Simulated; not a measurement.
**Cl₂Ga₂H₆N₂: a spread of methods and bases**

How do the results and run time of Cl₂Ga₂H₆N₂ respond when the settings are drawn wide?

Computed with an electronic-structure code, Gaussian basis. Level: the settings change from run to run.

### 1 The geometry

The structure was relaxed beforehand with PBE0-D4 in a triple-zeta def2 set.

12 atoms, charge 0, spin multiplicity 1.

Atoms are counted from 1 here; the program's logs count them from 0.

Bond lengths: Cl1–Ga2 2.170 Å, Ga2–N3 2.001 Å, Ga2–N6 2.001 Å, Ga2–H7 1.557 Å, N3–Ga4 2.001 Å, N3–H8 1.015 Å, N3–H9 1.013 Å, Ga4–Cl5 2.170 Å, Ga4–N6 2.001 Å, Ga4–H10 1.557 Å, N6–H11 1.015 Å, N6–H12 1.013 Å. Angles: Cl1–Ga2–N3 106.4°, Cl1–Ga2–N6 106.4°, Cl1–Ga2–H7 121.4°, N3–Ga2–N6 86.4°, N3–Ga2–H7 115.2°, N6–Ga2–H7 115.2°, Ga2–N3–Ga4 93.3°, Ga2–N3–H8 111.7°, Ga2–N3–H9 116.1°, Ga4–N3–H8 111.7°, Ga4–N3–H9 116.1°, H8–N3–H9 107.4°, N3–Ga4–Cl5 106.4°, N3–Ga4–N6 86.4°, N3–Ga4–H10 115.2°, Cl5–Ga4–N6 106.4°, Cl5–Ga4–H10 121.4°, N6–Ga4–H10 115.2° and more.

### 2 revPBE0/6-31G

Set apart from the defaults: a point charge of 0.50 e beside it.

in.yaml reads:

```yaml
crystal:
  periodic: [false, false, false]
  atoms:
    - {symbol: Cl, position_ang: [-1.763677, -1.779150, 1.645929]}
    - {symbol: Ga, position_ang: [0.043831, -1.371639, 0.516804]}
    - {symbol: N, position_ang: [0.686517, 0.428955, 1.109061]}
    - {symbol: Ga, position_ang: [0.272020, 1.285047, -0.651976]}
    - {symbol: Cl, position_ang: [-1.383867, 2.642067, -0.298972]}
    - {symbol: N, position_ang: [-0.536666, -0.470031, -1.173187]}
    - {symbol: H, position_ang: [1.153840, -2.449379, 0.346367]}
    - {symbol: H, position_ang: [0.111541, 0.806673, 1.855402]}
    - {symbol: H, position_ang: [1.650884, 0.480487, 1.414475]}
    - {symbol: H, position_ang: [1.511884, 1.718543, -1.487148]}
    - {symbol: H, position_ang: [-1.547837, -0.412873, -1.240695]}
    - {symbol: H, position_ang: [-0.198470, -0.878697, -2.036060]}
basis:
  gaussian: {orbitals: 6-31G, point_charges: [{charge: 0.50, position_ang: [5.017, 0.349, -0.303]}]}
hamiltonian: {xc: {name: revPBE0}}
output: {forces: true}
```

The run is started by

```console
> dft run in.yaml --threads 4 --pin off --events-out ev --progress --plain --max-ram 11315MiB
```

The log of the run (excerpt; [...] marks lines left out):

```text
Functional definition: revPBE0
  name "revPBE0"
  cite "Zhang & Yang, Phys. Rev. Lett. 80, 890 (1998) doi:10.1103/PhysRevLett.80.890"
  cite "Adamo & Barone, J. Chem. Phys. 110, 6158 (1999) doi:10.1063/1.478522"
  cite "Perdew, Burke & Ernzerhof, Phys. Rev. Lett. 77, 3865 (1996) doi:10.1103/PhysRevLett.77.3865"
[...]
1242 factors; integrals over basis functions are off by at most 5.8e-4 eV
[...]
mean field -132851.71952728 eV, -4882.2106424979 hartree, gradient 7.5e-5 eV, S^2 0.000000; 0 other end points of the search recorded, 0 dependent functions left out
[...]
reference -132851.71958818 eV, -4882.2106447356 hartree; 58, 58 occupied and 56, 56 virtual orbitals, 1242 factors
Total energy: -132851.71958818 eV, -4882.2106447356 hartree
Atom 0 at    -1.763677    -1.779150     1.645929 Å, force    -0.747228    -0.217064     0.509031 eV/Å
Atom 1 at     0.043831    -1.371639     0.516804 Å, force     0.618193     0.068448    -0.509370 eV/Å
Atom 2 at     0.686517     0.428955     1.109061 Å, force    -0.018788    -0.100507    -0.396137 eV/Å
Atom 3 at     0.272020     1.285047    -0.651976 Å, force     0.451630    -0.610986    -0.179092 eV/Å
Atom 4 at    -1.383867     2.642067    -0.298972 Å, force    -0.650214     0.637498     0.123522 eV/Å
Atom 5 at    -0.536666    -0.470031    -1.173187 Å, force     0.320807     0.189014     0.367949 eV/Å
Atom 6 at     1.153840    -2.449379     0.346367 Å, force     0.062523     0.003251     0.006648 eV/Å
Atom 7 at     0.111541     0.806673     1.855402 Å, force    -0.228551     0.107712     0.208294 eV/Å
Atom 8 at     1.650884     0.480487     1.414475 Å, force     0.193629    -0.022054     0.089487 eV/Å
Atom 9 at     1.511884     1.718543    -1.487148 Å, force     0.122301     0.008941    -0.003876 eV/Å
Atom 10 at    -1.547837    -0.412873    -1.240695 Å, force    -0.314472     0.038811     0.025098 eV/Å
Atom 11 at    -0.198470    -0.878697    -2.036060 Å, force     0.141290    -0.113287    -0.202616 eV/Å
Dipole moment:     0.674677    -0.237408    -0.339139 e Å
```

Run time: 3.1 s. Hardware: 4 threads of Arm Neoverse V2, shared host.

Largest force 0.930 eV/Å, dipole 3.80 D.

### 3 PBE0/STO-3G

Set apart from the defaults: D3(BJ) dispersion.

in.yaml, as its differences from that of step 2:

```diff
@@ -16,4 +16,4 @@
 basis:
-  gaussian: {orbitals: 6-31G, point_charges: [{charge: 0.50, position_ang: [5.017, 0.349, -0.303]}]}
-hamiltonian: {xc: {name: revPBE0}}
+  gaussian: {orbitals: STO-3G}
+hamiltonian: {xc: {name: PBE0}, dispersion: d3bj}
 output: {forces: true}
```

The command is unchanged.

The log of the run (excerpt; [...] marks lines left out):

```text
Functional definition: PBE0
  name "PBE0"
  cite "Adamo & Barone, J. Chem. Phys. 110, 6158 (1999) doi:10.1063/1.478522"
  cite "Perdew, Burke & Ernzerhof, Phys. Rev. Lett. 77, 3865 (1996) doi:10.1103/PhysRevLett.77.3865"
  parent pbe
[...]
797 factors; integrals over basis functions are off by at most 8.0e-5 eV
[...]
mean field -131320.70361105 eV, -4825.9468453361 hartree, gradient 4.5e-5 eV, S^2 0.000000; 0 other end points of the search recorded, 0 dependent functions left out
[...]
reference -131320.70363261 eV, -4825.9468461284 hartree; 58, 58 occupied and 12, 12 virtual orbitals, 797 factors
Total energy: -131321.04256626 eV, -4825.9593017103 hartree
Atom 0 at    -1.763677    -1.779150     1.645929 Å, force     1.354980     0.712883    -1.006884 eV/Å
Atom 1 at     0.043831    -1.371639     0.516804 Å, force     1.327836    -0.752231    -0.415351 eV/Å
Atom 2 at     0.686517     0.428955     1.109061 Å, force    -2.563419    -1.750737    -4.479759 eV/Å
Atom 3 at     0.272020     1.285047    -0.651976 Å, force     1.392971     0.006290    -0.749041 eV/Å
Atom 4 at    -1.383867     2.642067    -0.298972 Å, force     1.172939    -1.405918    -0.074897 eV/Å
Atom 5 at    -0.536666    -0.470031    -1.173187 Å, force     2.299163     1.823187     4.592956 eV/Å
Atom 6 at     1.153840    -2.449379     0.346367 Å, force    -2.175100     2.455881     0.198423 eV/Å
Atom 7 at     0.111541     0.806673     1.855402 Å, force    -0.749264     0.622070     1.267646 eV/Å
Atom 8 at     1.650884     0.480487     1.414475 Å, force     1.465985     0.067175     0.438985 eV/Å
Atom 9 at     1.511884     1.718543    -1.487148 Å, force    -2.487259    -1.177643     1.796818 eV/Å
Atom 10 at    -1.547837    -0.412873    -1.240695 Å, force    -1.575050     0.015179    -0.272986 eV/Å
Atom 11 at    -0.198470    -0.878697    -2.036060 Å, force     0.536220    -0.616137    -1.295910 eV/Å
Dipole moment:     0.743004    -0.203698    -0.317956 e Å
```

Wall time 1.8 s (4 threads of Arm Neoverse V2, shared host).

Largest force 5.450 eV/Å, dipole 4.00 D.

### 4 wB97M-V/def2-TZVPD

Options: density fitting with def2-universal-jkfit, finite nuclei.

in.yaml, as its differences from that of step 3:

```diff
@@ -16,4 +16,4 @@
 basis:
-  gaussian: {orbitals: STO-3G}
-hamiltonian: {xc: {name: PBE0}, dispersion: d3bj}
+  gaussian: {orbitals: def2-TZVPD, fitting: {mean_field: def2-universal-jkfit}, nuclear_model: gaussian}
+hamiltonian: {xc: {name: wB97M-V}}
 output: {forces: true}
```

Same command.

The log of the run (excerpt; [...] marks lines left out):

```text
Functional definition: wB97M-V
  name "wB97M-V"
  cite "Mardirossian & Head-Gordon, J. Chem. Phys. 144, 214110 (2016) doi:10.1063/1.4952647"
  cite "Becke, J. Chem. Phys. 107, 8554 (1997) doi:10.1063/1.475007"
  cite "Vydrov & Van Voorhis, J. Chem. Phys. 133, 244103 (2010) doi:10.1063/1.3521275"
  # Of w^i u^j: cxij and so on, Table III.
[...]
  gx(w, u) = 1 - cx + cx01*u + cx10*w
  gss(w, u) = css00 + css04*u^4 + css10*w + css20*w^2 + css43*w^4*u^3
  gos(w, u) = cos00 + cos10*w + (cos20 + cos21*u)*w^2 + (cos60 + cos61*u)*w^6
[...]
      + integral(e_c_pw_mod_opposite_spin*gos(b97_w_opposite, b97_u_opposite)) + vv10(b, c)
1050 factors; integrals over basis functions are off by at most 5.8e-1 eV
1050 factors; integrals over basis functions are off by at most 1.5e-4 eV
[...]
Atom 2 at     0.686517     0.428955     1.109061 Å, force     0.004239     0.000739     0.003010 eV/Å
Atom 3 at     0.272020     1.285047    -0.651976 Å, force     0.130316     0.032402    -0.082463 eV/Å
Atom 4 at    -1.383867     2.642067    -0.298972 Å, force    -0.040469     0.020779     0.013444 eV/Å
Atom 5 at    -0.536666    -0.470031    -1.173187 Å, force     0.000181    -0.001983    -0.004853 eV/Å
Atom 6 at     1.153840    -2.449379     0.346367 Å, force    -0.064211     0.061522     0.010261 eV/Å
Atom 7 at     0.111541     0.806673     1.855402 Å, force    -0.007174     0.014642     0.031778 eV/Å
Atom 8 at     1.650884     0.480487     1.414475 Å, force     0.013882     0.008045     0.021012 eV/Å
Atom 9 at     1.511884     1.718543    -1.487148 Å, force    -0.071662    -0.024280     0.047858 eV/Å
Atom 10 at    -1.547837    -0.412873    -1.240695 Å, force    -0.032278    -0.003830    -0.014949 eV/Å
Atom 11 at    -0.198470    -0.878697    -2.036060 Å, force    -0.009591    -0.009229    -0.022882 eV/Å
Dipole moment:     0.655365    -0.179671    -0.280456 e Å
```

It took 28 s on 4 threads of Arm Neoverse V2, shared host; peak memory 2 GiB.

Largest force 0.158 eV/Å, dipole 3.53 D.

### 5 wB97M-V/6-31G

Set apart from the defaults: charge +1, multiplicity 2, high accuracy, the search for lower states set to full.

in.yaml, as its differences from that of step 4:

```diff
@@ -16,4 +16,7 @@
 basis:
-  gaussian: {orbitals: def2-TZVPD, fitting: {mean_field: def2-universal-jkfit}, nuclear_model: gaussian}
+  gaussian: {orbitals: 6-31G}
+total_charge: 1
+magnetization: {spin_polarized: true, initial_magnetization: 1}
 hamiltonian: {xc: {name: wB97M-V}}
-output: {forces: true}
+accuracy: high
+scf: {lower_state_search: full}
```

Same command.

The log of the run (excerpt; [...] marks lines left out):

```text
Functional definition: wB97M-V
  name "wB97M-V"
  cite "Mardirossian & Head-Gordon, J. Chem. Phys. 144, 214110 (2016) doi:10.1063/1.4952647"
  cite "Becke, J. Chem. Phys. 107, 8554 (1997) doi:10.1063/1.475007"
  cite "Vydrov & Van Voorhis, J. Chem. Phys. 133, 244103 (2010) doi:10.1063/1.3521275"
  # Of w^i u^j: cxij and so on, Table III.
[...]
  gx(w, u) = 1 - cx + cx01*u + cx10*w
  gss(w, u) = css00 + css04*u^4 + css10*w + css20*w^2 + css43*w^4*u^3
  gos(w, u) = cos00 + cos10*w + (cos20 + cos21*u)*w^2 + (cos60 + cos61*u)*w^6
[...]
      + integral(e_c_pw_mod_opposite_spin*gos(b97_w_opposite, b97_u_opposite)) + vv10(b, c)
2562 factors; integrals over basis functions are off by at most 1.3e-8 eV
512 factors; integrals over basis functions are off by at most 2.3e-9 eV
[...]
mean field -132846.37064881 eV, -4882.0140748396 hartree, gradient 7.7e-8 eV, S^2 0.757863; 6 other end points of the search recorded, 0 dependent functions left out
reference -132846.37065644 eV, -4882.0140751199 hartree; 58, 57 occupied and 56, 57 virtual orbitals, 2562 factors
Total energy: -132846.37065644 eV, -4882.0140751199 hartree
```

Run time: 3.7 min. Hardware: 4 threads of Arm Neoverse V2, shared host; peak memory 2.4 GiB.

⟨S²⟩ 0.758.

### 6 rPW86-PBE/def2-TZVP

Set apart from the defaults: a grid of angular degree 23, a point charge of 2.00 e beside it.

in.yaml, as its differences from that of step 5:

```diff
@@ -16,7 +16,3 @@
 basis:
-  gaussian: {orbitals: 6-31G}
-total_charge: 1
-magnetization: {spin_polarized: true, initial_magnetization: 1}
-hamiltonian: {xc: {name: wB97M-V}}
-accuracy: high
-scf: {lower_state_search: full}
+  gaussian: {orbitals: def2-TZVP, final_grid: {core_spheres: 8, valence_spheres: 7, degree: 23}, point_charges: [{charge: 2.00, position_ang: [4.984, -0.866, 0.170]}]}
+hamiltonian: {xc: {name: rPW86-PBE}}
```

Same command.

The log of the run:

```text
Functional definition: rPW86-PBE
  name "rPW86-PBE"
  cite "Murray, Lee & Langreth, J. Chem. Theory Comput. 5, 2754 (2009) doi:10.1021/ct900365q"
  cite "Perdew, Burke & Ernzerhof, Phys. Rev. Lett. 77, 3865 (1996) doi:10.1103/PhysRevLett.77.3865"
  parent pbe
  exchange = rpw86_x
  correlation = pbe_c
1822 factors; their error is unknown
mean field evaluation 1: about -132935.5942 eV, gradient 1.2e2 eV
mean field evaluation 2: about -132860.2138 eV, gradient 2.1e2 eV
mean field evaluation 4: about -132956.6100 eV, gradient 2.4e1 eV
mean field evaluation 8: about -132957.5418 eV, gradient 1.7e-1 eV
mean field evaluation 16: about -132957.5027 eV, gradient 1.3e-3 eV
mean field -132957.50268208 eV, -4886.0981017342 hartree, gradient 3.0e-5 eV, S^2 0.000000; 0 other end points of the search recorded, 0 dependent functions left out
reference -132957.50283225 eV, -4886.0981072530 hartree; 58, 58 occupied and 210, 210 virtual orbitals, 1822 factors
Total energy: -132957.50283225 eV, -4886.0981072530 hartree
```

It took 2.6 s on 4 threads of Arm Neoverse V2, shared host.

(Continued in part 2 of 2.)
